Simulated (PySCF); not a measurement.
# CsP (triplet): changing the method

What do other methods print for CsP (triplet)?

The runs use PySCF 2.14.0; each script names its method and basis.

5 further runs of the same task are left out: 3 for a known fault of the program, 2 that didn't finish.

## 1. Starting geometry

CsP (triplet): 2 atoms, charge 0, spin multiplicity 3.

Bond lengths: Cs1–P2 3.270 Å.

## 2. The run that the others are compared with

Contents of input.py:

```python
from pyscf import gto, scf, mp

mol = gto.M(
    atom='Cs 0 0 0; P 0 0 3.27',
    basis='def2-tzvp',
    ecp={'Cs': 'def2-tzvp'},
    charge=0,
    spin=2,
    verbose=4,
)
mf = scf.UHF(mol)
mf.kernel()
mp.MP2(mf, frozen=5).kernel()
mf.dip_moment()
print('orbital energies (hartree):', [e[max(0, n-3):n+3].round(4) for e, n in zip(mf.mo_energy, mol.nelec)])
```

Started as:

```bash
OMP_NUM_THREADS=1 python input.py
```

Output:

```text
PySCF version 2.14.0

[INPUT] verbose = 4
[INPUT] num. atoms = 2
[INPUT] num. electrons = 24
[INPUT] charge = 0
[INPUT] spin (= nelec alpha-beta = 2S) = 2
[INPUT] symmetry False subgroup None
[INPUT] Mole.unit = angstrom
[INPUT] Symbol           X                Y                Z      unit          X                Y                Z       unit  Magmom
[INPUT]  1 Cs     0.000000000000   0.000000000000   0.000000000000 AA    0.000000000000   0.000000000000   0.000000000000 Bohr   0.0
[INPUT]  2 P      0.000000000000   0.000000000000   3.270000000000 AA    0.000000000000   0.000000000000   6.179404427328 Bohr   0.0

nuclear repulsion = 21.8467655884404
number of shells = 24
number of NR pGTOs = 103
number of NR cGTOs = 66
basis = def2-tzvp
ecp = {'Cs': 'def2-tzvp'}

******** <class 'pyscf.scf.uhf.UHF'> ********
method = UHF
initial guess = minao
damping factor = 0
level_shift factor = 0
DIIS = <class 'pyscf.scf.diis.CDIIS'>
diis_start_cycle = 1
diis_space = 8
diis_damp = 0
SCF conv_tol = 1e-09
SCF conv_tol_grad = None
SCF max_cycles = 50
direct_scf = True
direct_scf_tol = 1e-13
number electrons alpha = 13  beta = 11
Set gradient conv threshold to 3.16228e-05
init E= -356.884787608259
[... the frontier-level lines of each cycle are left out ...]

cycle= 1 E= -360.552638574789  delta_E= -3.67  |g|= 0.24  |ddm|= 1.45
cycle= 2 E= -360.57333622663  delta_E= -0.0207  |g|= 0.0433  |ddm|= 0.334
cycle= 3 E= -360.575082685144  delta_E= -0.00175  |g|= 0.0164  |ddm|= 0.0777
cycle= 4 E= -360.575378037856  delta_E= -0.000295  |g|= 0.00582  |ddm|= 0.026
cycle= 5 E= -360.57544607588  delta_E= -6.8e-05  |g|= 0.00106  |ddm|= 0.0172
cycle= 6 E= -360.575448965309  delta_E= -2.89e-06  |g|= 0.000372  |ddm|= 0.00367
cycle= 7 E= -360.575449405734  delta_E= -4.4e-07  |g|= 9.97e-05  |ddm|= 0.00173
cycle= 8 E= -360.575449441445  delta_E= -3.57e-08  |g|= 2.79e-05  |ddm|= 0.000555
cycle= 9 E= -360.575449444269  delta_E= -2.82e-09  |g|= 1.31e-05  |ddm|= 0.00015
cycle= 10 E= -360.575449445044  delta_E= -7.75e-10  |g|= 5.88e-06  |ddm|= 9.2e-05
Extra cycle  E= -360.575449445153  delta_E= -1.09e-10  |g|= 4.26e-06  |ddm|= 2.32e-05
converged SCF energy = -360.575449445153  <S^2> = 2.0159805  2S+1 = 3.0106348

******** <class 'pyscf.mp.ump2.UMP2'> ********
nocc = (np.int64(8), np.int64(6)), nmo = (61, 61)
frozen orbitals 5
E(UMP2) = -360.782686715682  E_corr = -0.20723727052883
E(SCS-UMP2) = -360.776139422423  E_corr = -0.200689977269911
E_corr(same-spin) = -0.0553785546515599
E_corr(oppo-spin) = -0.15185871587727
Dipole moment(X, Y, Z, Debye): -0.00000, -0.00000, -11.56209
orbital energies (hartree): [array([-0.2719, -0.2719, -0.2211, -0.0071,  0.0199,  0.0199]), array([-0.6736, -0.5035, -0.1896, -0.0069,  0.0195,  0.0195])]
```

It took 1.6 s on 1 thread of Arm Neoverse V1, shared host; peak memory 0.14 GiB.

In short: E(SCF) = -360.575449 Eh, 10 cycles, E(MP2) − E(SCF) = -0.20724 Eh, ⟨S²⟩ = 2.016, μ = 11.56 D (of the SCF density).

The bond length is a typed value, not an optimised one. The triplet is typed in the script; nothing here shows that it is the ground state.

## 3. Frozen orbitals 6

Variant 1 changes frozen orbitals: 5 → 6.

input.py: that of step 2 with these lines changed.

```diff
@@ -12,3 +12,3 @@
 mf.kernel()
-mp.MP2(mf, frozen=5).kernel()
+mp.MP2(mf, frozen=6).kernel()
 mf.dip_moment()
```

Started as:

```bash
OMP_NUM_THREADS=1 python input.py
```

Output:

```text
PySCF version 2.14.0

[INPUT] verbose = 4
[INPUT] num. atoms = 2
[INPUT] num. electrons = 24
[INPUT] charge = 0
[INPUT] spin (= nelec alpha-beta = 2S) = 2
[INPUT] symmetry False subgroup None
[INPUT] Mole.unit = angstrom
[INPUT] Symbol           X                Y                Z      unit          X                Y                Z       unit  Magmom
[INPUT]  1 Cs     0.000000000000   0.000000000000   0.000000000000 AA    0.000000000000   0.000000000000   0.000000000000 Bohr   0.0
[INPUT]  2 P      0.000000000000   0.000000000000   3.270000000000 AA    0.000000000000   0.000000000000   6.179404427328 Bohr   0.0

nuclear repulsion = 21.8467655884404
number of shells = 24
number of NR pGTOs = 103
number of NR cGTOs = 66
basis = def2-tzvp
ecp = {'Cs': 'def2-tzvp'}

******** <class 'pyscf.scf.uhf.UHF'> ********
method = UHF
initial guess = minao
damping factor = 0
level_shift factor = 0
DIIS = <class 'pyscf.scf.diis.CDIIS'>
diis_start_cycle = 1
diis_space = 8
diis_damp = 0
SCF conv_tol = 1e-09
SCF conv_tol_grad = None
SCF max_cycles = 50
direct_scf = True
direct_scf_tol = 1e-13
number electrons alpha = 13  beta = 11
Set gradient conv threshold to 3.16228e-05
init E= -356.884787608259
[... the frontier-level lines of each cycle are left out ...]

cycle= 1 E= -360.552638574789  delta_E= -3.67  |g|= 0.24  |ddm|= 1.45
cycle= 2 E= -360.57333622663  delta_E= -0.0207  |g|= 0.0433  |ddm|= 0.334
cycle= 3 E= -360.575082685144  delta_E= -0.00175  |g|= 0.0164  |ddm|= 0.0777
cycle= 4 E= -360.575378037856  delta_E= -0.000295  |g|= 0.00582  |ddm|= 0.026
cycle= 5 E= -360.57544607588  delta_E= -6.8e-05  |g|= 0.00106  |ddm|= 0.0172
cycle= 6 E= -360.575448965309  delta_E= -2.89e-06  |g|= 0.000372  |ddm|= 0.00367
cycle= 7 E= -360.575449405734  delta_E= -4.4e-07  |g|= 9.97e-05  |ddm|= 0.00173
cycle= 8 E= -360.575449441445  delta_E= -3.57e-08  |g|= 2.79e-05  |ddm|= 0.000555
cycle= 9 E= -360.575449444269  delta_E= -2.82e-09  |g|= 1.31e-05  |ddm|= 0.00015
cycle= 10 E= -360.575449445044  delta_E= -7.75e-10  |g|= 5.88e-06  |ddm|= 9.2e-05
Extra cycle  E= -360.575449445153  delta_E= -1.09e-10  |g|= 4.26e-06  |ddm|= 2.32e-05
converged SCF energy = -360.575449445153  <S^2> = 2.0159805  2S+1 = 3.0106348

******** <class 'pyscf.mp.ump2.UMP2'> ********
nocc = (np.int64(7), np.int64(5)), nmo = (60, 60)
frozen orbitals 6
E(UMP2) = -360.770827251046  E_corr = -0.195377805893478
E(SCS-UMP2) = -360.764038285143  E_corr = -0.188588839990156
E_corr(same-spin) = -0.0529206081715583
E_corr(oppo-spin) = -0.14245719772192
Dipole moment(X, Y, Z, Debye): -0.00000, -0.00000, -11.56209
orbital energies (hartree): [array([-0.2719, -0.2719, -0.2211, -0.0071,  0.0199,  0.0199]), array([-0.6736, -0.5035, -0.1896, -0.0069,  0.0195,  0.0195])]
```

Wall time 1.5 s (1 thread of Arm Neoverse V1, shared host).

This run: E(SCF) = -360.575449 Eh (no change), 10 cycles, E(MP2) − E(SCF) = -0.19538 Eh, ⟨S²⟩ = 2.016, μ = 11.56 D (of the SCF density).

## 4. SCF alone

Variant 2 changes step after the SCF: mp2 → none.

input.py: that of step 2 with these lines changed.

```diff
@@ -1,2 +1,2 @@
-from pyscf import gto, scf, mp
+from pyscf import gto, scf
 
@@ -12,3 +12,2 @@
 mf.kernel()
-mp.MP2(mf, frozen=5).kernel()
 mf.dip_moment()
```

Started as:

```bash
OMP_NUM_THREADS=1 python input.py
```

Output:

```text
PySCF version 2.14.0

[INPUT] verbose = 4
[INPUT] num. atoms = 2
[INPUT] num. electrons = 24
[INPUT] charge = 0
[INPUT] spin (= nelec alpha-beta = 2S) = 2
[INPUT] symmetry False subgroup None
[INPUT] Mole.unit = angstrom
[INPUT] Symbol           X                Y                Z      unit          X                Y                Z       unit  Magmom
[INPUT]  1 Cs     0.000000000000   0.000000000000   0.000000000000 AA    0.000000000000   0.000000000000   0.000000000000 Bohr   0.0
[INPUT]  2 P      0.000000000000   0.000000000000   3.270000000000 AA    0.000000000000   0.000000000000   6.179404427328 Bohr   0.0

nuclear repulsion = 21.8467655884404
number of shells = 24
number of NR pGTOs = 103
number of NR cGTOs = 66
basis = def2-tzvp
ecp = {'Cs': 'def2-tzvp'}

******** <class 'pyscf.scf.uhf.UHF'> ********
method = UHF
initial guess = minao
damping factor = 0
level_shift factor = 0
DIIS = <class 'pyscf.scf.diis.CDIIS'>
diis_start_cycle = 1
diis_space = 8
diis_damp = 0
SCF conv_tol = 1e-09
SCF conv_tol_grad = None
SCF max_cycles = 50
direct_scf = True
direct_scf_tol = 1e-13
number electrons alpha = 13  beta = 11
Set gradient conv threshold to 3.16228e-05
init E= -356.884787608259
[... the frontier-level lines of each cycle are left out ...]

cycle= 1 E= -360.552638574789  delta_E= -3.67  |g|= 0.24  |ddm|= 1.45
cycle= 2 E= -360.57333622663  delta_E= -0.0207  |g|= 0.0433  |ddm|= 0.334
cycle= 3 E= -360.575082685144  delta_E= -0.00175  |g|= 0.0164  |ddm|= 0.0777
cycle= 4 E= -360.575378037856  delta_E= -0.000295  |g|= 0.00582  |ddm|= 0.026
cycle= 5 E= -360.57544607588  delta_E= -6.8e-05  |g|= 0.00106  |ddm|= 0.0172
cycle= 6 E= -360.575448965309  delta_E= -2.89e-06  |g|= 0.000372  |ddm|= 0.00367
cycle= 7 E= -360.575449405734  delta_E= -4.4e-07  |g|= 9.97e-05  |ddm|= 0.00173
cycle= 8 E= -360.575449441445  delta_E= -3.57e-08  |g|= 2.79e-05  |ddm|= 0.000555
cycle= 9 E= -360.575449444269  delta_E= -2.82e-09  |g|= 1.31e-05  |ddm|= 0.00015
cycle= 10 E= -360.575449445044  delta_E= -7.75e-10  |g|= 5.88e-06  |ddm|= 9.2e-05
Extra cycle  E= -360.575449445153  delta_E= -1.09e-10  |g|= 4.26e-06  |ddm|= 2.32e-05
converged SCF energy = -360.575449445153  <S^2> = 2.0159805  2S+1 = 3.0106348
Dipole moment(X, Y, Z, Debye): -0.00000, -0.00000, -11.56209
orbital energies (hartree): [array([-0.2719, -0.2719, -0.2211, -0.0071,  0.0199,  0.0199]), array([-0.6736, -0.5035, -0.1896, -0.0069,  0.0195,  0.0195])]
```

Run time: 1.2 s. Hardware: 1 thread of Arm Neoverse V1, shared host.

Outcome: E(SCF) = -360.575449 Eh (no change), 10 cycles, ⟨S²⟩ = 2.016, μ = 11.56 D.

## 5. Pw91 (UKS)

Variant 3 changes functional: none (Hartree–Fock) → pw91; SCF type: UHF → UKS; step after the SCF: mp2 → analyze.

input.py: that of step 2 with these lines changed.

```diff
@@ -1,2 +1,2 @@
-from pyscf import gto, scf, mp
+from pyscf import gto, dft
 
@@ -10,5 +10,5 @@
 )
-mf = scf.UHF(mol)
+mf = dft.UKS(mol, xc='pw91')
 mf.kernel()
-mp.MP2(mf, frozen=5).kernel()
+mf.mulliken_pop()
 mf.dip_moment()
```

Started as:

```bash
OMP_NUM_THREADS=1 python input.py
```

Output:

```text
PySCF version 2.14.0

[INPUT] verbose = 4
[INPUT] num. atoms = 2
[INPUT] num. electrons = 24
[INPUT] charge = 0
[INPUT] spin (= nelec alpha-beta = 2S) = 2
[INPUT] symmetry False subgroup None
[INPUT] Mole.unit = angstrom
[INPUT] Symbol           X                Y                Z      unit          X                Y                Z       unit  Magmom
[INPUT]  1 Cs     0.000000000000   0.000000000000   0.000000000000 AA    0.000000000000   0.000000000000   0.000000000000 Bohr   0.0
[INPUT]  2 P      0.000000000000   0.000000000000   3.270000000000 AA    0.000000000000   0.000000000000   6.179404427328 Bohr   0.0

nuclear repulsion = 21.8467655884404
number of shells = 24
number of NR pGTOs = 103
number of NR cGTOs = 66
basis = def2-tzvp
ecp = {'Cs': 'def2-tzvp'}

******** <class 'pyscf.dft.uks.UKS'> ********
method = UKS
initial guess = minao
damping factor = 0
level_shift factor = 0
DIIS = <class 'pyscf.scf.diis.CDIIS'>
diis_start_cycle = 1
diis_space = 8
diis_damp = 0
SCF conv_tol = 1e-09
SCF conv_tol_grad = None
SCF max_cycles = 50
direct_scf = True
direct_scf_tol = 1e-13
number electrons alpha = 13  beta = 11
XC library pyscf.dft.libxc version 7.0.0
    S. Lehtola, C. Steigemann, M. J.T. Oliveira, and M. A.L. Marques.,  SoftwareX 7, 1–5 (2018)
XC functionals = pw91
    J. P. Perdew. In P. Ziesche and H. Eschrig, editors, Proceedings of the 75. WE-Heraeus-Seminar and 21st Annual International Symposium on Electronic Structure of Solids, 11. Berlin, 1991. Akademie Verlag.
    J. P. Perdew, J. A. Chevary, S. H. Vosko, K. A. Jackson, M. R. Pederson, D. J. Singh, and C. Fiolhais.,  Phys. Rev. B 46, 6671 (1992)
    J. P. Perdew, J. A. Chevary, S. H. Vosko, K. A. Jackson, M. R. Pederson, D. J. Singh, and C. Fiolhais.,  Phys. Rev. B 48, 4978 (1993)
    J. P. Perdew. In P. Ziesche and H. Eschrig, editors, Proceedings of the 75. WE-Heraeus-Seminar and 21st Annual International Symposium on Electronic Structure of Solids, 11. Berlin, 1991. Akademie Verlag.
    J. P. Perdew, J. A. Chevary, S. H. Vosko, K. A. Jackson, M. R. Pederson, D. J. Singh, and C. Fiolhais.,  Phys. Rev. B 46, 6671 (1992)
    J. P. Perdew, J. A. Chevary, S. H. Vosko, K. A. Jackson, M. R. Pederson, D. J. Singh, and C. Fiolhais.,  Phys. Rev. B 48, 4978 (1993)
radial grids:
    Treutler-Ahlrichs [JCP 102, 346 (1995); DOI:10.1063/1.469408] (M4) radial grids

becke partition: Becke, JCP 88, 2547 (1988); DOI:10.1063/1.454033
pruning grids: <function nwchem_prune>
grids dens level: 3
symmetrized grids: False
atomic radii adjust function: <function treutler_atomic_radii_adjust>
small_rho_cutoff = 0
Set gradient conv threshold to 3.16228e-05
tot grids = 42888
init E= -358.115318581145
[... the frontier-level lines of each cycle are left out ...]

cycle= 1 E= -361.404750094354  delta_E= -3.29  |g|= 0.237  |ddm|=  1.5
cycle= 2 E= -361.164081442666  delta_E= 0.241  |g|= 0.473  |ddm|=  1.9
cycle= 3 E= -361.435781540907  delta_E= -0.272  |g|= 0.156  |ddm|= 1.72
cycle= 4 E= -361.463463009118  delta_E= -0.0277  |g|= 0.0262  |ddm|= 0.481
cycle= 5 E= -361.463900243308  delta_E= -0.000437  |g|= 0.0113  |ddm|= 0.0663
cycle= 6 E= -361.463977353634  delta_E= -7.71e-05  |g|= 0.0034  |ddm|= 0.019
cycle= 7 E= -361.463995222452  delta_E= -1.79e-05  |g|= 0.000623  |ddm|= 0.018
cycle= 8 E= -361.463995783245  delta_E= -5.61e-07  |g|= 8.9e-05  |ddm|= 0.00191
cycle= 9 E= -361.463995787601  delta_E= -4.36e-09  |g|= 5.42e-05  |ddm|= 0.000396
cycle= 10 E= -361.463995792201  delta_E= -4.6e-09  |g|= 2.58e-05  |ddm|= 0.000375
cycle= 11 E= -361.463995793169  delta_E= -9.68e-10  |g|= 4.59e-06  |ddm|= 8.32e-05
Extra cycle  E= -361.463995792958  delta_E= 2.11e-10  |g|= 1.35e-05  |ddm|= 7.21e-05
converged SCF energy = -361.463995792958  <S^2> = 2.0161068  2S+1 = 3.0107187
 ** Mulliken pop       alpha | beta **
pop of  0 Cs 5s       -0.16627 | -0.16815
pop of  0 Cs 6s        0.83276 | 0.83882
pop of  0 Cs 7s        0.33670 | 0.33584
pop of  0 Cs 8s        0.10090 | 0.17535
pop of  0 Cs 9s       -0.01599 | -0.02404
pop of  0 Cs 5px       0.89828 | 0.89700
pop of  0 Cs 5py       0.89828 | 0.89700
pop of  0 Cs 5pz       0.89986 | 0.89738
pop of  0 Cs 6px       0.10197 | 0.10189
pop of  0 Cs 6py       0.10197 | 0.10189
pop of  0 Cs 6pz       0.09081 | 0.09445
pop of  0 Cs 7px       0.01138 | 0.00061
pop of  0 Cs 7py       0.01138 | 0.00061
pop of  0 Cs 7pz       0.00604 | 0.01549
pop of  0 Cs 5dxy      0.00000 | 0.00000
pop of  0 Cs 5dyz      0.00578 | 0.00013
pop of  0 Cs 5dz^2     0.02308 | 0.02700
pop of  0 Cs 5dxz      0.00578 | 0.00013
pop of  0 Cs 5dx2-y2    0.00000 | 0.00000
pop of  0 Cs 6dxy      0.00000 | 0.00000
pop of  0 Cs 6dyz      0.02365 | 0.00005
pop of  0 Cs 6dz^2     0.01863 | 0.02560
pop of  0 Cs 6dxz      0.02365 | 0.00005
pop of  0 Cs 6dx2-y2    0.00000 | -0.00000
pop of  0 Cs 7dxy      0.00000 | 0.00000
pop of  0 Cs 7dyz      0.00875 | -0.00001
pop of  0 Cs 7dz^2     0.00539 | 0.00751
pop of  0 Cs 7dxz      0.00875 | -0.00001
pop of  0 Cs 7dx2-y2    0.00000 | 0.00000
pop of  1 P 1s        1.00372 | 1.00371
pop of  1 P 2s        0.25847 | 0.25829
pop of  1 P 3s        0.72235 | 0.72352
pop of  1 P 4s        0.56957 | 0.56483
pop of  1 P 5s        0.43752 | 0.42791
pop of  1 P 2px       0.70426 | 0.68111
pop of  1 P 2py       0.70426 | 0.68111
pop of  1 P 2pz       0.70255 | 0.70027
pop of  1 P 3px       0.27128 | 0.28493
pop of  1 P 3py       0.27128 | 0.28493
pop of  1 P 3pz       0.27262 | 0.27435
pop of  1 P 4px       0.16434 | 0.03670
pop of  1 P 4py       0.16434 | 0.03670
pop of  1 P 4pz       0.15130 | 0.14171
pop of  1 P 5px       0.44533 | -0.00302
pop of  1 P 5py       0.44533 | -0.00302
pop of  1 P 5pz       0.39372 | 0.35065
pop of  1 P 6px       0.36339 | 0.00047
pop of  1 P 6py       0.36339 | 0.00047
pop of  1 P 6pz       0.35270 | 0.32637
pop of  1 P 3dxy      0.00000 | 0.00000
pop of  1 P 3dyz      0.00008 | 0.00001
pop of  1 P 3dz^2     0.00059 | 0.00029
pop of  1 P 3dxz      0.00008 | 0.00001
pop of  1 P 3dx2-y2    0.00000 | 0.00000
pop of  1 P 4dxy      0.00000 | 0.00000
pop of  1 P 4dyz      0.00145 | 0.00011
pop of  1 P 4dz^2     0.00280 | 0.00263
pop of  1 P 4dxz      0.00145 | 0.00011
pop of  1 P 4dx2-y2    0.00000 | 0.00000
pop of  1 P 4f-3      0.00000 | 0.00000
pop of  1 P 4f-2      0.00000 | 0.00000
pop of  1 P 4f-1      0.00006 | 0.00001
pop of  1 P 4f+0      0.00018 | 0.00019
pop of  1 P 4f+1      0.00006 | 0.00001
pop of  1 P 4f+2      0.00000 | 0.00000
pop of  1 P 4f+3      0.00000 | 0.00000
In total            13.00000 | 11.00000
 ** Mulliken atomic charges   ( Nelec_alpha | Nelec_beta ) **
charge of  0Cs =      0.54386  (     4.23152      4.22461 )
charge of  1P =     -0.54386  (     8.76848      6.77539 )
Dipole moment(X, Y, Z, Debye): -0.00000,  0.00000, -8.70324
orbital energies (hartree): [array([-0.1504, -0.1504, -0.1254, -0.0662, -0.0235, -0.0235]), array([-0.4931, -0.3713, -0.1052, -0.0818, -0.0818, -0.0626])]
```

Wall time 4.1 s (1 thread of Arm Neoverse V1, shared host); peak memory 0.24 GiB.

Result: E(SCF) = -361.463996 Eh, 11 cycles, ⟨S²⟩ = 2.016, μ = 8.70 D.

[end of part 1 of 3]
